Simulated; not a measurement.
# C18H12: a spread of methods and bases

How do the results and run time of C18H12 respond when the settings are drawn wide?

Method: the settings change from run to run; program: unnamed code, Gaussian basis.

## (1) The molecule

The structure was relaxed beforehand with PBE0-D4 in a triple-zeta def2 set.

SMILES `c1ccc2c(c1)ccc1c3ccccc3ccc21`, 30 atoms, charge 0, spin multiplicity 1.

Atoms are counted from 1 here; the program's logs count them from 0.

Bond lengths: C1–C2 1.401 Å, C1–C6 1.369 Å, C1–H19 1.084 Å, C2–C3 1.372 Å, C2–H20 1.084 Å, C3–C4 1.408 Å, C3–H21 1.082 Å, C4–C5 1.416 Å, C4–C18 1.441 Å, C5–C6 1.407 Å, C5–C7 1.418 Å, C6–H22 1.085 Å, C7–C8 1.355 Å, C7–H23 1.085 Å, C8–C9 1.422 Å, C8–H24 1.081 Å, C9–C10 1.441 Å, C9–C18 1.405 Å and more. Angles: C2–C1–C6 119.5°, C2–C1–H19 120.1°, C6–C1–H19 120.4°, C1–C2–C3 120.5°, C1–C2–H20 119.8°, C3–C2–H20 119.6°, C2–C3–C4 121.4°, C2–C3–H21 118.4°, C4–C3–H21 120.2°, C3–C4–C5 117.7°, C3–C4–C18 123.0°, C5–C4–C18 119.3°, C4–C5–C6 119.9°, C4–C5–C7 119.1°, C6–C5–C7 120.9°, C1–C6–C5 120.9°, C1–C6–H22 120.5°, C5–C6–H22 118.5° and more.

Coordinates:

```csv
atom,x (Å),y (Å),z (Å)
C1,-0.7611,4.5753,-0.0198
C2,-0.5290,4.0777,1.2692
C3,-0.2852,2.7422,1.4673
C4,-0.2597,1.8332,0.3918
C5,-0.4950,2.3442,-0.9072
C6,-0.7432,3.7173,-1.0870
C7,-0.4761,1.4560,-2.0125
C8,-0.2369,0.1331,-1.8451
C9,0.0048,-0.4245,-0.5599
C10,0.2589,-1.8334,-0.3917
C11,0.2867,-2.7420,-1.4675
C12,0.5322,-4.0772,-1.2695
C13,0.7637,-4.5749,0.0195
C14,0.7433,-3.7173,1.0870
C15,0.4937,-2.3444,0.9074
C16,0.4730,-1.4565,2.0128
C17,0.2339,-0.1336,1.8455
C18,-0.0068,0.4242,0.5601
H19,-0.9529,5.6316,-0.1681
H20,-0.5419,4.7519,2.1178
H21,-0.1102,2.3947,2.4765
H22,-0.9206,4.0844,-2.0925
H23,-0.6580,1.8577,-3.0036
H24,-0.2315,-0.5079,-2.7158
H25,0.1129,-2.3943,-2.4769
H26,0.5469,-4.7511,-2.1184
H27,0.9572,-5.6309,0.1676
H28,0.9201,-4.0845,2.0925
H29,0.6537,-1.8584,3.0041
H30,0.2273,0.5072,2.7163
```

## (2) B2PLYP/aug-cc-pVDZ

Options: density fitting with cc-pVTZ-jkfit, a grid of angular degree 11, a point charge of 1.00 e beside it.

in.yaml

```yaml
crystal:
  periodic: [false, false, false]
  atoms:
    - {symbol: C, position_ang: [-0.761069, 4.575326, -0.019775]}
    - {symbol: C, position_ang: [-0.529037, 4.077693, 1.269181]}
    - {symbol: C, position_ang: [-0.285153, 2.742214, 1.467334]}
    - {symbol: C, position_ang: [-0.259714, 1.833234, 0.391786]}
    - {symbol: C, position_ang: [-0.495033, 2.344194, -0.907230]}
    - {symbol: C, position_ang: [-0.743166, 3.717343, -1.087030]}
    - {symbol: C, position_ang: [-0.476113, 1.455957, -2.012466]}
    - {symbol: C, position_ang: [-0.236913, 0.133129, -1.845102]}
    - {symbol: C, position_ang: [0.004774, -0.424508, -0.559916]}
    - {symbol: C, position_ang: [0.258888, -1.833369, -0.391693]}
    - {symbol: C, position_ang: [0.286672, -2.741962, -1.467510]}
    - {symbol: C, position_ang: [0.532178, -4.077170, -1.269541]}
    - {symbol: C, position_ang: [0.763682, -4.574893, 0.019476]}
    - {symbol: C, position_ang: [0.743286, -3.717322, 1.087018]}
    - {symbol: C, position_ang: [0.493664, -2.344419, 0.907386]}
    - {symbol: C, position_ang: [0.472989, -1.456473, 2.012822]}
    - {symbol: C, position_ang: [0.233864, -0.133634, 1.845455]}
    - {symbol: C, position_ang: [-0.006767, 0.424178, 0.560147]}
    - {symbol: H, position_ang: [-0.952861, 5.631618, -0.168058]}
    - {symbol: H, position_ang: [-0.541909, 4.751935, 2.117798]}
    - {symbol: H, position_ang: [-0.110171, 2.394725, 2.476546]}
    - {symbol: H, position_ang: [-0.920642, 4.084425, -2.092467]}
    - {symbol: H, position_ang: [-0.658013, 1.857692, -3.003596]}
    - {symbol: H, position_ang: [-0.231540, -0.507912, -2.715845]}
    - {symbol: H, position_ang: [0.112850, -2.394288, -2.476859]}
    - {symbol: H, position_ang: [0.546883, -4.751106, -2.118371]}
    - {symbol: H, position_ang: [0.957203, -5.630898, 0.167556]}
    - {symbol: H, position_ang: [0.920102, -4.084512, 2.092533]}
    - {symbol: H, position_ang: [0.653739, -1.858399, 3.004084]}
    - {symbol: H, position_ang: [0.227335, 0.507211, 2.716334]}
basis:
  gaussian: {orbitals: aug-cc-pVDZ, fitting: {mean_field: cc-pVTZ-jkfit}, final_grid: {core_spheres: 5, valence_spheres: 4, degree: 11}, point_charges: [{charge: 1.00, position_ang: [4.362, -0.009, -0.537]}]}
hamiltonian: {xc: {name: B2PLYP}}
output: {forces: true}
```

Started as:

```sh
$ dft run in.yaml --threads 11 --pin off --events-out ev --progress --plain --max-ram 174080MiB --backend cuda --devices 0, --max-vram 75GiB
```

Output (excerpt; [...] marks lines left out):

```text
Functional definition: B2PLYP
  name "B2PLYP"
  cite "Grimme, J. Chem. Phys. 124, 034108 (2006) doi:10.1063/1.2148954"
  cite "Becke, Phys. Rev. A 38, 3098 (1988) doi:10.1103/PhysRevA.38.3098"
  cite "Lee, Yang & Parr, Phys. Rev. B 37, 785 (1988) doi:10.1103/PhysRevB.37.785"
[...]
1782 factors; integrals over basis functions are off by at most 1.3e-1 eV
[...]
mean field -18823.32242455 eV, -691.7443401961 hartree, gradient 8.7e-6 eV, S^2 0.000000; 0 other end points of the search recorded, 0 dependent functions left out
18 core orbitals not correlated: weight in the atoms' cores, before any rotation towards them, 1.000 or more for the frozen orbitals, at most 0.000 for the correlated occupied ones
reference -18823.32279452 eV, -691.7443537920 hartree; 42, 42 occupied and 462, 462 virtual orbitals, 1782 factors
second order -80.69915843 eV of doubles, -0.00000000 eV of singles
[...]
Total energy: -18845.11156729 eV, -692.5450764226 hartree
Atom 0 at    -0.761069     4.575326    -0.019775 Å, force    -0.074074     0.487248    -0.049830 eV/Å
Atom 1 at    -0.529037     4.077693     1.269181 Å, force    -0.026213     0.449241     0.279557 eV/Å
Atom 2 at    -0.285153     2.742214     1.467334 Å, force     0.119705    -0.170663     0.501544 eV/Å
Atom 3 at    -0.259714     1.833234     0.391786 Å, force    -0.000413     0.024992     0.032626 eV/Å
[...]
Atom 14 at     0.493664    -2.344419     0.907386 Å, force     0.018580     0.038088     0.086599 eV/Å
Atom 15 at     0.472989    -1.456473     2.012822 Å, force     0.161219    -0.331721     0.449418 eV/Å
Atom 16 at     0.233864    -0.133634     1.845455 Å, force     0.000721     0.594662     0.298602 eV/Å
Atom 17 at    -0.006767     0.424178     0.560147 Å, force     0.032220     0.152000     0.135299 eV/Å
Atom 18 at    -0.952861     5.631618    -0.168058 Å, force    -0.046446     0.230050     0.032932 eV/Å
Atom 19 at    -0.541909     4.751935     2.117798 Å, force    -0.008706     0.103675     0.200598 eV/Å
Atom 20 at    -0.110171     2.394725     2.476546 Å, force     0.013084    -0.139661     0.166309 eV/Å
Atom 21 at    -0.920642     4.084425    -2.092467 Å, force    -0.066581     0.174323    -0.177338 eV/Å
Atom 22 at    -0.658013     1.857692    -3.003596 Å, force    -0.068361     0.119646    -0.182975 eV/Å
Atom 23 at    -0.231540    -0.507912    -2.715845 Å, force    -0.058493    -0.096467    -0.212431 eV/Å
Atom 24 at     0.112850    -2.394288    -2.476859 Å, force    -0.085001     0.134557    -0.160090 eV/Å
Atom 25 at     0.546883    -4.751106    -2.118371 Å, force    -0.027787    -0.113555    -0.198858 eV/Å
Atom 26 at     0.957203    -5.630898     0.167556 Å, force     0.015956    -0.238481    -0.029664 eV/Å
Atom 27 at     0.920102    -4.084512     2.092533 Å, force     0.025488    -0.183256     0.186535 eV/Å
Atom 28 at     0.653739    -1.858399     3.004084 Å, force     0.007439    -0.132275     0.193915 eV/Å
Atom 29 at     0.227335     0.507211     2.716334 Å, force    -0.029910     0.083407     0.213101 eV/Å
Dipole moment:    -0.477036     0.064699     0.063210 e Å
```

Run time: 7 s. Hardware: 1 × H100 with 11 threads of AMD EPYC 7R13, shared host; peak host memory 3.5 GiB.

Largest force 0.676 eV/Å, dipole 2.33 D.

## (3) r2SCAN0/6-31++G**

in.yaml: that of step 2 with these lines changed.

```diff
@@ -34,4 +34,4 @@
 basis:
-  gaussian: {orbitals: aug-cc-pVDZ, fitting: {mean_field: cc-pVTZ-jkfit}, final_grid: {core_spheres: 5, valence_spheres: 4, degree: 11}, point_charges: [{charge: 1.00, position_ang: [4.362, -0.009, -0.537]}]}
-hamiltonian: {xc: {name: B2PLYP}}
+  gaussian: {orbitals: "6-31++G**"}
+hamiltonian: {xc: {name: r2SCAN0}}
 output: {forces: true}
```

Launched as before.

Output (excerpt; [...] marks lines left out):

```text
Functional definition: r2SCAN0
  name "r2SCAN0"
  cite "Bursch, Neugebauer, Ehlert & Grimme, J. Chem. Phys. 156, 134105 (2022) doi:10.1063/5.0086040"
  cite "Furness, Kaplan, Ning, Perdew & Sun, J. Phys. Chem. Lett. 11, 8208 (2020) doi:10.1021/acs.jpclett.0c02405"
  cite "Furness, Kaplan, Ning, Perdew & Sun, J. Phys. Chem. Lett. 11, 9248 (2020) doi:10.1021/acs.jpclett.0c03077"
  parent r2scan
[...]
3656 factors; integrals over basis functions are off by at most 1.4e-3 eV
[...]
mean field -18850.51707515 eV, -692.7437251724 hartree, gradient 5.7e-5 eV, S^2 0.000000; 0 other end points of the search recorded, 4 dependent functions left out
[...]
reference -18850.51712320 eV, -692.7437269383 hartree; 60, 60 occupied and 350, 350 virtual orbitals, 3656 factors
Total energy: -18850.51712320 eV, -692.7437269383 hartree
[...]
Atom 20 at    -0.110171     2.394725     2.476546 Å, force    -0.013650     0.036220    -0.063259 eV/Å
Atom 21 at    -0.920642     4.084425    -2.092467 Å, force     0.009981    -0.019058     0.058065 eV/Å
Atom 22 at    -0.658013     1.857692    -3.003596 Å, force     0.011117    -0.026871     0.054986 eV/Å
Atom 23 at    -0.231540    -0.507912    -2.715845 Å, force    -0.003588     0.056296     0.050951 eV/Å
Atom 24 at     0.112850    -2.394288    -2.476859 Å, force     0.012721    -0.036348     0.063382 eV/Å
Atom 25 at     0.546883    -4.751106    -2.118371 Å, force    -0.000633     0.040561     0.048801 eV/Å
Atom 26 at     0.957203    -5.630898     0.167556 Å, force    -0.011984     0.062204    -0.007461 eV/Å
Atom 27 at     0.920102    -4.084512     2.092533 Å, force    -0.009282     0.019195    -0.058180 eV/Å
Atom 28 at     0.653739    -1.858399     3.004084 Å, force    -0.010691     0.026920    -0.055003 eV/Å
Atom 29 at     0.227335     0.507211     2.716334 Å, force     0.003749    -0.056255    -0.050972 eV/Å
Dipole moment:     0.000250     0.000039    -0.000028 e Å
```

Wall time 3.9 s (1 × H100 with 11 threads of AMD EPYC 7R13, shared host); peak host memory 2.4 GiB.

Largest force 0.240 eV/Å, dipole 0.00 D.

## (4) r2SCAN0/cc-pVTZ-DK

Options: unrestricted orbitals, finite nuclei, high accuracy, the search for lower states set to light.

in.yaml: that of step 3 with these lines changed.

```diff
@@ -34,4 +34,7 @@
 basis:
-  gaussian: {orbitals: "6-31++G**"}
+  gaussian: {orbitals: cc-pVTZ-DK, nuclear_model: gaussian}
+magnetization: {spin_polarized: true, initial_magnetization: 0}
 hamiltonian: {xc: {name: r2SCAN0}}
+accuracy: high
+scf: {lower_state_search: light}
 output: {forces: true}
```

Launched as before.

Output (excerpt; [...] marks lines left out):

```text
Functional definition: r2SCAN0
  name "r2SCAN0"
  cite "Bursch, Neugebauer, Ehlert & Grimme, J. Chem. Phys. 156, 134105 (2022) doi:10.1063/5.0086040"
  cite "Furness, Kaplan, Ning, Perdew & Sun, J. Phys. Chem. Lett. 11, 8208 (2020) doi:10.1021/acs.jpclett.0c02405"
  cite "Furness, Kaplan, Ning, Perdew & Sun, J. Phys. Chem. Lett. 11, 9248 (2020) doi:10.1021/acs.jpclett.0c03077"
  parent r2scan
[...]
12974 factors; integrals over basis functions are off by at most 2.8e-7 eV
[...]
mean field -18863.09314144 eV, -693.2058870843 hartree, gradient 3.2e-8 eV, S^2 0.000000; 2 other end points of the search recorded, 0 dependent functions left out
[...]
reference -18863.09314470 eV, -693.2058872039 hartree; 60, 60 occupied and 648, 648 virtual orbitals, 12974 factors
Total energy: -18863.09314470 eV, -693.2058872039 hartree
Relativity: scalar
[...]
Atom 20 at    -0.110171     2.394725     2.476546 Å, force    -0.033455     0.070595    -0.184754 eV/Å
Atom 21 at    -0.920642     4.084425    -2.092467 Å, force     0.030767    -0.063601     0.173589 eV/Å
Atom 22 at    -0.658013     1.857692    -3.003596 Å, force     0.031729    -0.069962     0.170705 eV/Å
Atom 23 at    -0.231540    -0.507912    -2.715845 Å, force    -0.002392     0.123771     0.157927 eV/Å
Atom 24 at     0.112850    -2.394288    -2.476859 Å, force     0.032428    -0.070738     0.184888 eV/Å
Atom 25 at     0.546883    -4.751106    -2.118371 Å, force    -0.002125     0.118556     0.148922 eV/Å
Atom 26 at     0.957203    -5.630898     0.167556 Å, force    -0.034754     0.185970    -0.025600 eV/Å
Atom 27 at     0.920102    -4.084512     2.092533 Å, force    -0.029992     0.063750    -0.173712 eV/Å
Atom 28 at     0.653739    -1.858399     3.004084 Å, force    -0.031157     0.070035    -0.170739 eV/Å
Atom 29 at     0.227335     0.507211     2.716334 Å, force     0.002656    -0.123713    -0.157960 eV/Å
Dipole moment:     0.000244     0.000038    -0.000028 e Å
```

It took 24 s on 1 × H100 with 11 threads of AMD EPYC 7R13, shared host; peak host memory 4.2 GiB.

Largest force 0.201 eV/Å, dipole 0.00 D, ⟨S²⟩ 0.000.

## (5) wB97X-V/cc-pVTZ

Set apart from the defaults: coordinates scaled by 0.96.

in.yaml

```yaml
crystal:
  periodic: [false, false, false]
  atoms:
    - {symbol: C, position_ang: [-0.730626, 4.392313, -0.018984]}
    - {symbol: C, position_ang: [-0.507876, 3.914585, 1.218414]}
    - {symbol: C, position_ang: [-0.273747, 2.632525, 1.408640]}
    - {symbol: C, position_ang: [-0.249326, 1.759905, 0.376115]}
    - {symbol: C, position_ang: [-0.475232, 2.250426, -0.870940]}
    - {symbol: C, position_ang: [-0.713439, 3.568649, -1.043549]}
    - {symbol: C, position_ang: [-0.457068, 1.397719, -1.931967]}
    - {symbol: C, position_ang: [-0.227436, 0.127804, -1.771298]}
    - {symbol: C, position_ang: [0.004583, -0.407527, -0.537519]}
    - {symbol: C, position_ang: [0.248532, -1.760034, -0.376025]}
    - {symbol: C, position_ang: [0.275205, -2.632284, -1.408810]}
    - {symbol: C, position_ang: [0.510891, -3.914083, -1.218760]}
    - {symbol: C, position_ang: [0.733135, -4.391898, 0.018697]}
    - {symbol: C, position_ang: [0.713554, -3.568630, 1.043538]}
    - {symbol: C, position_ang: [0.473918, -2.250642, 0.871090]}
    - {symbol: C, position_ang: [0.454070, -1.398214, 1.932309]}
    - {symbol: C, position_ang: [0.224509, -0.128288, 1.771637]}
    - {symbol: C, position_ang: [-0.006496, 0.407211, 0.537741]}
    - {symbol: H, position_ang: [-0.914746, 5.406353, -0.161335]}
    - {symbol: H, position_ang: [-0.520233, 4.561858, 2.033086]}
    - {symbol: H, position_ang: [-0.105764, 2.298936, 2.377485]}
    - {symbol: H, position_ang: [-0.883816, 3.921048, -2.008768]}
    - {symbol: H, position_ang: [-0.631693, 1.783385, -2.883452]}
    - {symbol: H, position_ang: [-0.222278, -0.487596, -2.607211]}
    - {symbol: H, position_ang: [0.108336, -2.298516, -2.377784]}
    - {symbol: H, position_ang: [0.525008, -4.561062, -2.033636]}
    - {symbol: H, position_ang: [0.918915, -5.405662, 0.160854]}
    - {symbol: H, position_ang: [0.883298, -3.921132, 2.008832]}
    - {symbol: H, position_ang: [0.627590, -1.784063, 2.883921]}
    - {symbol: H, position_ang: [0.218242, 0.486923, 2.607681]}
basis:
  gaussian: {orbitals: cc-pVTZ}
hamiltonian: {xc: {name: wB97X-V}}
```

The command is unchanged.

Output (excerpt; [...] marks lines left out):

```text
Functional definition: wB97X-V
  name "wB97X-V"
  cite "Mardirossian & Head-Gordon, Phys. Chem. Chem. Phys. 16, 9904 (2014) doi:10.1039/C3CP54374A"
  cite "Becke, J. Chem. Phys. 107, 8554 (1997) doi:10.1063/1.475007"
  cite "Vydrov & Van Voorhis, J. Chem. Phys. 133, 244103 (2010) doi:10.1063/1.3521275"
[...]
      + integral(e_c_pw_opposite_spin*poly(b97_u_opposite, cos0, cos1)) + vv10(b, c)
3672 factors; their error is unknown
906 factors; integrals over basis functions are off by at most 7.9e-6 eV
[...]
mean field -18860.51472639 eV, -693.1111320788 hartree, gradient 2.0e-5 eV, S^2 0.000000; 0 other end points of the search recorded, 0 dependent functions left out
reference -18860.51472341 eV, -693.1111319693 hartree; 60, 60 occupied and 648, 648 virtual orbitals, 3672 factors
Total energy: -18860.51472341 eV, -693.1111319693 hartree
```

Wall time 4.9 s (1 × H100 with 11 threads of AMD EPYC 7R13, shared host); peak host memory 2.4 GiB.

[end of part 1 of 2]
